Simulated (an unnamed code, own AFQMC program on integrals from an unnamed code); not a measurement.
# CH4MgO2+ (doublet): AFQMC on the coupled-cluster ladder as a vertical ion, def2-TZVP, part 2 of 2

unnamed code, Gaussian basis, and an in-house AFQMC program on its integrals; all values are calculated; def2-TZVP, frozen cores.

### 7 CCSD(T) on UHF

The input, in.yaml:

```yaml
crystal:
  periodic: [false, false, false]
  atoms:
    - {symbol: C, position_ang: [0.080367, 1.605218, -0.682482]}
    - {symbol: O, position_ang: [0.027994, 0.341962, -0.153157]}
    - {symbol: Mg, position_ang: [-0.042053, -1.288267, 0.529827]}
    - {symbol: O, position_ang: [-0.111101, -2.909184, 1.208967]}
    - {symbol: H, position_ang: [1.121693, 1.967244, -0.804060]}
    - {symbol: H, position_ang: [-0.440316, 2.349498, -0.045938]}
    - {symbol: H, position_ang: [-0.392231, 1.661020, -1.684375]}
    - {symbol: H, position_ang: [-0.152252, -3.784592, 1.575418]}
basis:
  gaussian: {orbitals: "def2-QZVPP.json"}
total_charge: 1
magnetization: {spin_polarized: true, initial_magnetization: 1}
correlation: {method: ccsd_t, electrons: outside_noble_gas}
```

Command:

```
$ dft run in.yaml --threads 1 --pin off --events-out ev --progress --plain --max-ram 16896MiB --backend cuda --devices 0, --max-vram 18GiB
```

Log:

```text
Functional definition: HF
  name "HF"
  cite "Fock, Z. Phys. 61, 126 (1930) doi:10.1007/BF01340294"
  parent pbe
  exchange = exact_x
  correlation = 0
2191 factors; integrals over basis functions are off by at most 8.7e-4 eV
mean field evaluation 1: about -10584.9177 eV, gradient 5.4e1 eV
mean field evaluation 2: about -10584.9186 eV, gradient 5.4e1 eV
mean field evaluation 4: about -10595.4054 eV, gradient 4.7e0 eV
mean field evaluation 8: about -10596.1172 eV, gradient 4.8e-1 eV
mean field evaluation 16: about -10596.1210 eV, gradient 7.7e-2 eV
mean field evaluation 32: about -10596.1211 eV, gradient 1.0e-5 eV
mean field evaluation 64: about -10589.7042 eV, gradient 4.2e1 eV
mean field evaluation 96: about -10596.1211 eV, gradient 9.9e-6 eV
mean field evaluation 128: about -10596.1209 eV, gradient 1.5e-1 eV
mean field evaluation 160: about -10596.1210 eV, gradient 1.3e-1 eV
mean field evaluation 192: about -10596.1185 eV, gradient 3.3e-1 eV
mean field evaluation 224: about -10596.1211 eV, gradient 3.2e-3 eV
mean field evaluation 256: about -10595.2361 eV, gradient 3.4e-7 eV
mean field evaluation 288: about -10595.2361 eV, gradient 4.7e-4 eV
mean field evaluation 320: about -10592.6302 eV, gradient 1.6e-2 eV
mean field evaluation 352: about -10592.6144 eV, gradient 1.5e-1 eV
mean field evaluation 384: about -10592.5465 eV, gradient 4.8e-1 eV
mean field evaluation 416: about -10592.5420 eV, gradient 5.6e-3 eV
mean field evaluation 448: about -10595.2361 eV, gradient 4.8e-4 eV
mean field evaluation 480: about -10591.7368 eV, gradient 5.1e0 eV
mean field evaluation 512: about -10592.5403 eV, gradient 2.3e-2 eV
mean field evaluation 544: about -10591.7357 eV, gradient 5.1e0 eV
mean field evaluation 576: about -10592.6146 eV, gradient 1.9e-2 eV
mean field evaluation 608: about -10592.6148 eV, gradient 5.5e-2 eV
mean field evaluation 640: about -10592.6232 eV, gradient 6.4e-1 eV
mean field evaluation 672: about -10592.6303 eV, gradient 4.6e-4 eV
mean field evaluation 704: about -10592.6302 eV, gradient 9.1e-2 eV
mean field evaluation 736: about -10590.9543 eV, gradient 4.4e0 eV
mean field evaluation 768: about -10587.1620 eV, gradient 2.6e1 eV
mean field evaluation 800: about -10594.5657 eV, gradient 2.7e0 eV
mean field evaluation 832: about -10596.1196 eV, gradient 2.6e-2 eV
mean field -10596.12112151 eV, -389.4002689066 hartree, gradient 6.8e-10 eV, S^2 0.761814; 22 other end points of the search recorded, 0 dependent functions left out
determinant -10596.12112151 eV, -389.4002689066 hartree, with singles and doubles -10615.73786066 eV, -390.1211707738 hartree
determinant -10596.12102462 eV, -389.4002653459 hartree, with singles and doubles -10615.73648608 eV, -390.1211202590 hartree
determinant -10595.23608764 eV, -389.3677445118 hartree, with singles and doubles -10614.61033735 eV, -390.0797350564 hartree
determinant -10594.64684358 eV, -389.3460901919 hartree, with singles and doubles -10614.92207819 eV, -390.0911913208 hartree
determinant -10594.31398907 eV, -389.3338580142 hartree, with singles and doubles -10614.74739369 eV, -390.0847717837 hartree
determinant -10592.63148433 eV, -389.2720271057 hartree, with singles and doubles -10610.83970075 eV, -389.9411667173 hartree
determinant -10592.63138351 eV, -389.2720234006 hartree, with singles and doubles -10610.83763580 eV, -389.9410908316 hartree
determinant -10592.63136980 eV, -389.2720228966 hartree, with singles and doubles -10610.83487976 eV, -389.9409895490 hartree
determinant -10592.63027159 eV, -389.2719825381 hartree, with singles and doubles -10610.83895338 eV, -389.9411392518 hartree
determinant -10592.63015378 eV, -389.2719782088 hartree, with singles and doubles -10610.83458477 eV, -389.9409787084 hartree
determinant -10592.63013969 eV, -389.2719776910 hartree, with singles and doubles -10610.83257414 eV, -389.9409048191 hartree
determinant -10596.12112151 eV, -389.4002689066 hartree, with singles and doubles -10615.44783555 eV, -390.1105125476 hartree
determinant -10596.12102462 eV, -389.4002653459 hartree, with singles and doubles -10615.44773694 eV, -390.1105089238 hartree
8 core orbitals not correlated: weight in the atoms' cores, before any rotation towards them, 0.999 or more for the frozen orbitals, at most 0.001 for the correlated occupied ones
reference -10596.12112151 eV, -389.4002689066 hartree; 11, 10 occupied and 335, 336 virtual orbitals, 2191 factors
second order -18.64825886 eV of doubles, -0.00000000 eV of singles
cycle   1  -19.32671484 eV  change   -8.0e-7 eV  update   3.1e-6
perturbative correction -0.68655543 eV, -0.0252304466 hartree
Total energy: -10616.13439178 eV, -390.1357430236 hartree
```

Wall time 3.1 min (1 × NVIDIA H100 80GB HBM3 with 1 thread of AMD EPYC 7R13 (Zen 3), shared host); peak host memory 3.4 GiB.

From the report: ⟨S²⟩ of the determinant 0.762 (pure doublet: 0.75); correlation -20.0133 eV; T1 0.026; largest double amplitude 0.03.

### 8 B3LYP (unrestricted)

in.yaml: that of step 7 with these lines changed.

```diff
@@ -12,5 +12,5 @@
 basis:
-  gaussian: {orbitals: "def2-QZVPP.json"}
+  gaussian: {orbitals: def2-TZVP}
 total_charge: 1
 magnetization: {spin_polarized: true, initial_magnetization: 1}
-correlation: {method: ccsd_t, electrons: outside_noble_gas}
+hamiltonian: {xc: {name: B3LYP}}
```

Command:

```
$ dft run in.yaml --threads 1 --pin off --events-out ev --progress --plain --max-ram 5632MiB --backend cpu
```

Log:

```text
Functional definition: B3LYP
  name "B3LYP"
  cite "Stephens, Devlin, Chabalowski & Frisch, J. Phys. Chem. 98, 11623 (1994) doi:10.1021/j100096a001"
  cite "Becke, Phys. Rev. A 38, 3098 (1988) doi:10.1103/PhysRevA.38.3098"
  cite "Lee, Yang & Parr, Phys. Rev. B 37, 785 (1988) doi:10.1103/PhysRevB.37.785"
  cite "Vosko, Wilk & Nusair, Can. J. Phys. 58, 1200 (1980) doi:10.1139/p80-159"
  parameter a0 = 0.2
  parameter ax = 0.72
  parameter ac = 0.81
  exchange = (1 - a0 - ax)*slater_x + ax*b88_x + a0*exact_x
  correlation = (1 - ac)*vwn_rpa_c + ac*lyp_c
946 factors; their error is unknown
mean field evaluation 1: about -10613.1701 eV, gradient 8.2e1 eV
mean field evaluation 2: about -10476.6336 eV, gradient 1.4e2 eV
mean field evaluation 4: about -10634.1794 eV, gradient 2.0e1 eV
mean field evaluation 8: about -10634.9662 eV, gradient 1.5e1 eV
mean field evaluation 16: about -10636.2334 eV, gradient 3.5e-3 eV
mean field evaluation 32: about -10636.2336 eV, gradient 5.2e-5 eV
mean field evaluation 64: about -10636.2334 eV, gradient 1.2e-2 eV
mean field evaluation 96: about -10636.1232 eV, gradient 8.3e-2 eV
mean field evaluation 128: about -10636.2244 eV, gradient 1.4e0 eV
mean field -10636.23363767 eV, -390.8743766864 hartree, gradient 2.6e-6 eV, S^2 0.758755; 12 other end points of the search recorded, 0 dependent functions left out
reference -10636.23389187 eV, -390.8743860280 hartree; 19, 18 occupied and 130, 131 virtual orbitals, 946 factors
Total energy: -10636.23389187 eV, -390.8743860280 hartree
```

Wall time 94 s (1 thread of AMD EPYC 7R13 (Zen 3), shared host); peak memory 3.4 GiB.

From the report: ⟨S²⟩ of the determinant 0.759 (pure doublet: 0.75).

### 9 wB97M-V (unrestricted)

in.yaml: that of step 8 with these lines changed.

```diff
@@ -15,2 +15,3 @@
 magnetization: {spin_polarized: true, initial_magnetization: 1}
-hamiltonian: {xc: {name: B3LYP}}
+hamiltonian: {xc: {name: wB97M-V}}
+output: {orbitals: {seedname: orbitals}}
```

The command is unchanged.

Log:

```text
Functional definition: wB97M-V
  name "wB97M-V"
  cite "Mardirossian & Head-Gordon, J. Chem. Phys. 144, 214110 (2016) doi:10.1063/1.4952647"
  cite "Becke, J. Chem. Phys. 107, 8554 (1997) doi:10.1063/1.475007"
  cite "Vydrov & Van Voorhis, J. Chem. Phys. 133, 244103 (2010) doi:10.1063/1.3521275"
  # Of w^i u^j: cxij and so on, Table III.
  parameter omega = 0.3/bohr
  parameter cx = 0.15
  parameter cx01 = 1.007
  parameter cx10 = 0.259
  parameter css00 = 0.443
  parameter css04 = -1.437
  parameter css10 = -4.535
  parameter css20 = -3.390
  parameter css43 = 4.278
  parameter cos00 = 1.000
  parameter cos10 = 1.358
  parameter cos20 = 2.924
  parameter cos21 = -8.812
  parameter cos60 = -1.390
  parameter cos61 = 9.142
  parameter b = 6.0
  parameter c = 0.01
  gx(w, u) = 1 - cx + cx01*u + cx10*w
  gss(w, u) = css00 + css04*u^4 + css10*w + css20*w^2 + css43*w^4*u^3
  gos(w, u) = cos00 + cos10*w + (cos20 + cos21*u)*w^2 + (cos60 + cos61*u)*w^6
  exchange = spin_sum(e_x_unif_sr(omega)*gx(b97_w, b97_u_x)) + cx*exact_x_sr(omega) + exact_x_lr(omega)
  correlation = spin_sum(e_c_pw_mod_same_spin*gss(b97_w, b97_u_same))
      + integral(e_c_pw_mod_opposite_spin*gos(b97_w_opposite, b97_u_opposite)) + vv10(b, c)
946 factors; their error is unknown
252 factors; integrals over basis functions are off by at most 3.3e-5 eV
mean field evaluation 1: about -10616.6899 eV, gradient 7.0e1 eV
mean field evaluation 2: about -10589.1668 eV, gradient 1.0e2 eV
mean field evaluation 4: about -10632.6204 eV, gradient 7.2e0 eV
mean field evaluation 8: about -10632.9745 eV, gradient 2.0e-1 eV
mean field evaluation 16: about -10632.9865 eV, gradient 6.9e-3 eV
mean field evaluation 32: about -10632.9872 eV, gradient 8.5e-3 eV
mean field evaluation 64: about -10632.9871 eV, gradient 1.5e-1 eV
mean field evaluation 96: about -10632.7281 eV, gradient 1.6e0 eV
mean field -10632.98716102 eV, -390.7550708700 hartree, gradient 1.6e-6 eV, S^2 0.754168; 12 other end points of the search recorded, 0 dependent functions left out
reference -10632.98721528 eV, -390.7550728640 hartree; 19, 18 occupied and 130, 131 virtual orbitals, 946 factors
Total energy: -10632.98721528 eV, -390.7550728640 hartree
```

Wall time 3.6 min (1 thread of AMD EPYC 7R13 (Zen 3), shared host); peak memory 3.5 GiB.

From the report: ⟨S²⟩ of the determinant 0.754 (pure doublet: 0.75).

### 10 B2PLYP (unrestricted)

in.yaml: that of step 9 with these lines changed.

```diff
@@ -15,3 +15,3 @@
 magnetization: {spin_polarized: true, initial_magnetization: 1}
-hamiltonian: {xc: {name: wB97M-V}}
-output: {orbitals: {seedname: orbitals}}
+hamiltonian: {xc: {name: B2PLYP}}
+correlation: {electrons: outside_noble_gas}
```

The command is unchanged.

Log:

```text
Functional definition: B2PLYP
  name "B2PLYP"
  cite "Grimme, J. Chem. Phys. 124, 034108 (2006) doi:10.1063/1.2148954"
  cite "Becke, Phys. Rev. A 38, 3098 (1988) doi:10.1103/PhysRevA.38.3098"
  cite "Lee, Yang & Parr, Phys. Rev. B 37, 785 (1988) doi:10.1103/PhysRevB.37.785"
  parameter a = 0.53
  parameter c = 0.27
  exchange = (1 - a)*b88_x + a*exact_x
  correlation = (1 - c)*lyp_c + c*(mp2_os + mp2_ss)
1085 factors; integrals over basis functions are off by at most 1.3e-3 eV
mean field evaluation 1: about -10606.6795 eV, gradient 6.8e1 eV
mean field evaluation 2: about -10606.7735 eV, gradient 6.8e1 eV
mean field evaluation 4: about -10619.5889 eV, gradient 2.8e1 eV
mean field evaluation 8: about -10622.7806 eV, gradient 7.3e-1 eV
mean field evaluation 16: about -10622.8162 eV, gradient 4.3e-3 eV
mean field evaluation 32: about -10622.8157 eV, gradient 3.5e-1 eV
mean field evaluation 64: about -10622.8162 eV, gradient 5.1e-4 eV
mean field evaluation 96: about -10622.8162 eV, gradient 1.8e-8 eV
mean field evaluation 128: about -10486.6482 eV, gradient 9.1e1 eV
mean field evaluation 160: about -10622.8160 eV, gradient 1.3e-3 eV
mean field -10622.81624584 eV, -390.3812966310 hartree, gradient 8.5e-10 eV, S^2 0.758004; 10 other end points of the search recorded, 0 dependent functions left out
8 core orbitals not correlated: weight in the atoms' cores, before any rotation towards them, 0.999 or more for the frozen orbitals, at most 0.001 for the correlated occupied ones
reference -10622.81640901 eV, -390.3813026276 hartree; 11, 10 occupied and 130, 131 virtual orbitals, 1085 factors
second order -20.76755211 eV of doubles, -0.00000000 eV of singles
Total energy: -10628.42364808 eV, -390.5873648627 hartree
```

It took 2.5 min on 1 thread of AMD EPYC 7R13 (Zen 3), shared host; peak memory 3.5 GiB.

From the report: ⟨S²⟩ of the determinant 0.758 (pure doublet: 0.75).

### 11 Phaseless AFQMC, CISD trial on UHF

It reads the integrals that the CCSD(T) run on this determinant wrote.

Command:

```
$ afqmc ham --method phaseless --trial cisd --walkers 400 --populations 10 --least-time 60 --time-step 0.005 --steps-per-block 50 --equilibration-blocks 28 --max-blocks 4000 --target-error 0.00028 --factor-cut 1e-05 --start spin_pure --seed 7064 --release-times 0.24,0.51,0.99,1.5 --release-step 0.03 --release-every 4 --taylor-order 6
```

Log:

```text
orbitals 141  electrons 11 10  factors 1054 of 1085
reference energy -389.37770437 Eh
CCSD correlation -0.65610615 Eh in 17 cycles, weight of the determinant in the CISD state 0.8193
energy of the start -390.033082 Eh
 block  time / (1/Eh)  mean weight  energy / Eh
     1     0.250  0.9993  -390.020702
     2     0.500  0.9985  -390.035636
     3     0.750  1.0007  -390.042383
     4     1.000  0.9995  -390.044373
     5     1.250  0.9988  -390.050882
     6     1.500  1.0012  -390.045586
     7     1.750  0.9994  -390.052290
     8     2.000  0.9997  -390.054389
     9     2.250  0.9984  -390.054946
    10     2.500  0.9993  -390.056621
    15     3.750  1.0008  -390.059111
    22     5.500  1.0004  -390.052133
    29     7.250  1.0001  -390.058140
    36     9.000  1.0015  -390.056880
    43    10.750  1.0010  -390.056262
    50    12.500  0.9998  -390.053186
    57    14.250  0.9981  -390.055262
    64    16.000  0.9997  -390.057279
    71    17.750  0.9991  -390.054163
    78    19.500  1.0009  -390.058013
    85    21.250  1.0010  -390.048061
    92    23.000  1.0019  -390.058602
    99    24.750  0.9979  -390.057679
   106    26.500  0.9998  -390.050630
   113    28.250  0.9989  -390.073682
   120    30.000  0.9997  -390.056956
   127    31.750  0.9995  -390.055236
   134    33.500  0.9991  -390.054026
   141    35.250  1.0014  -390.057331
   148    37.000  0.9978  -390.052277
   155    38.750  0.9996  -390.049826
   162    40.500  1.0016  -390.065943
   169    42.250  1.0029  -390.044892
   176    44.000  0.9986  -390.060179
   183    45.750  0.9993  -390.070885
   190    47.500  0.9980  -390.056613
   197    49.250  1.0005  -390.056849
   204    51.000  0.9989  -390.058116
   211    52.750  1.0017  -390.046064
   218    54.500  1.0018  -390.062837
   225    56.250  0.9999  -390.062320
   232    58.000  1.0001  -390.057766
   239    59.750  1.0012  -390.060020
   246    61.500  1.0006  -390.060352
   253    63.250  1.0003  -390.050719
   260    65.000  1.0018  -390.059487
   267    66.750  1.0015  -390.047217
   274    68.500  0.9997  -390.049808
   281    70.250  0.9960  -390.053445
error from the spread of 10 populations
released: time / (1/Eh)  energy / Eh  error  mean overlap
  0.24  -390.058843  0.000563  0.9873
  0.51  -390.058755  0.001047  0.9843
  0.99  -390.059682  0.001392  0.9771
  1.50  -390.063175  0.002871  0.9581
energy -390.056101 +/- 0.000547 Eh
```

Energy -10613.9672 ± 0.0149 eV. Caveats: constraint bias not in the error; error above the target.

### 12 AFQMC on the ladder

On the UHF determinant, counted from CCSD(T) (a yardstick, not exact):

| level | energy (eV) | from CCSD(T) (kJ/mol) | statistical error (kJ/mol) |
| --- | --- | --- | --- |
| HF | -10595.5071 | +1777.6 |  |
| MP2 | -10612.4674 | +141.2 |  |
| CCSD | -10613.3607 | +55.0 |  |
| CCSD(T) | -10613.9309 | 0.0 |  |
| Phaseless AFQMC, CISD trial, step 0.005, 400 walkers | -10613.9672 | -3.5 | 1.4 |

The functionals' totals stand on their own zeros and serve differences with other points: PBE -10626.594 eV; r2SCAN -10632.385 eV; PBE0 -10626.782 eV; B3LYP -10636.234 eV; wB97M-V -10632.987 eV; B2PLYP -10628.424 eV.

### 13 Results

This closing draws on all 2 parts.

```
                                       quantity              value
Phaseless AFQMC, CISD trial on UHF from CCSD(T)  -3.5 ± 1.4 kJ/mol
```

**Reading.** On UHF the phaseless walk with the CISD trial lies -3.5 kJ/mol from CCSD(T), within three error bars. Error bars are statistical and leave out the constraint, the time step and what remains of the start.
